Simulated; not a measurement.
# ZrPOs: one candidate structure

Where does ZrPOs go from the start given, structure listed in a database for this formula (Pnma, No. 62)?

Method: DFT PBEsol, scalar-relativistic, plane waves, PAW.

## (1) Starting point

It takes space group Pnma (No. 62, orthorhombic). Conventional cell: a = 6.458 Å, b = 3.916 Å, c = 7.299 Å, α = 90.00°, β = 90.00°, γ = 90.00°. Zr (site symmetry m) has 5 P at 2.76 to 2.78 Å and 6 Os at 2.92 to 3.01 Å in its first shell of neighbours. P (site symmetry m) is surrounded by 4 Os at 2.41 to 2.46 Å and 5 Zr at 2.76 to 2.78 Å. Os (site symmetry m) is surrounded by 4 P at 2.41 to 2.46 Å.

Structure file:

```
CELL_PARAMETERS angstrom
6.45845 0.00000 0.00000
0.00000 3.91634 0.00000
0.00000 0.00000 7.29936
ATOMIC_POSITIONS crystal
Zr 0.01980 0.25000 0.82122
Zr 0.51980 0.25000 0.67878
Zr 0.98020 0.75000 0.17878
Zr 0.48020 0.75000 0.32122
P 0.77812 0.25000 0.37748
P 0.27812 0.25000 0.12252
P 0.22188 0.75000 0.62252
P 0.72188 0.75000 0.87748
Os 0.15304 0.25000 0.43899
Os 0.65304 0.25000 0.06101
Os 0.84696 0.75000 0.56101
Os 0.34696 0.75000 0.93899
```

## (2) Probe: one point at the start

The input, input.yaml:

```yaml
crystal:
  lattice:
    - [6.45844502, 0.0, 0.0]
    - [0.0, 3.91633717, 0.0]
    - [0.0, 0.0, 7.29936143]
  atoms:
    - { symbol: Zr, position: [0.01980023, 0.25, 0.82122371] }
    - { symbol: Zr, position: [0.51980023, 0.25, 0.67877629] }
    - { symbol: Zr, position: [0.98019977, 0.75, 0.17877629] }
    - { symbol: Zr, position: [0.48019977, 0.75, 0.32122371] }
    - { symbol: P, position: [0.77811992, 0.25, 0.37748099] }
    - { symbol: P, position: [0.27811992, 0.25, 0.12251901] }
    - { symbol: P, position: [0.22188008, 0.75, 0.62251901] }
    - { symbol: P, position: [0.72188008, 0.75, 0.87748099] }
    - { symbol: Os, position: [0.1530373, 0.25, 0.43899375] }
    - { symbol: Os, position: [0.6530373, 0.25, 0.06100625] }
    - { symbol: Os, position: [0.8469627, 0.75, 0.56100625] }
    - { symbol: Os, position: [0.3469627, 0.75, 0.93899375] }
basis:
  ecutwfc: 420
kpoints:
  mp_grid: { grid: [4, 6, 4] }
hamiltonian:
  xc: pbesol
scf:
  occupations: { method: gaussian, width: 0.1 }
  lower_state_search: "off"
output:
  forces: true
  stress: true
  eigenvalues: true
```

On the command line:

```
$ dft run input.yaml --threads 1 --pin off --max-ram 2560MiB --backend cpu --events-out ev --progress --plain --runs-dir out
```

The log of the run (excerpt; [...] marks lines left out):

```text
[...]
SCF converged after 6 iterations
Free energy (F): -64491.217703 eV
[...]
E sigma→0 (E₀):  -64491.202484 eV
Entropy (-TS):   -0.030439 eV (-2.537 meV/atom)
Fermi energy:    18.601254 eV
[...]
--- Forces (eV/Å), atoms counted from 1 ---
  atom   1  Zr    -0.00125003    -0.00000000     0.01152858
  atom   2  Zr    -0.00125003    -0.00000000    -0.01152858
  atom   3  Zr     0.00125003     0.00000000    -0.01152858
  atom   4  Zr     0.00125003     0.00000000     0.01152858
  atom   5  P      0.02087387     0.00000000     0.00545092
  atom   6  P      0.02087387     0.00000000    -0.00545092
  atom   7  P     -0.02087387    -0.00000000    -0.00545092
  atom   8  P     -0.02087387    -0.00000000     0.00545092
[...]
--- Stress (GPa, compression-positive) ---
       -4.644343      -0.000000      -0.000000
       -0.000000      -4.721969       0.000000
       -0.000000       0.000000      -3.573383
  P = ⅓ Tr σ = -4.3132 GPa (-43.132 kbar)
--- Band table (eV; the first three rows and the last of 36) ---
[...]
```

Wall time 31 s (1 thread of Oxide Virtual Turin-like (Zen 5), shared host); peak memory 0.73 GiB.

The probe gives pressure -4.3 GPa, largest force 0.14 eV/Å, gap on this mesh none (metal). Stress or forces are large, so a loose relaxation on a coarse mesh comes first.

(Continued in part 2 of 4.)
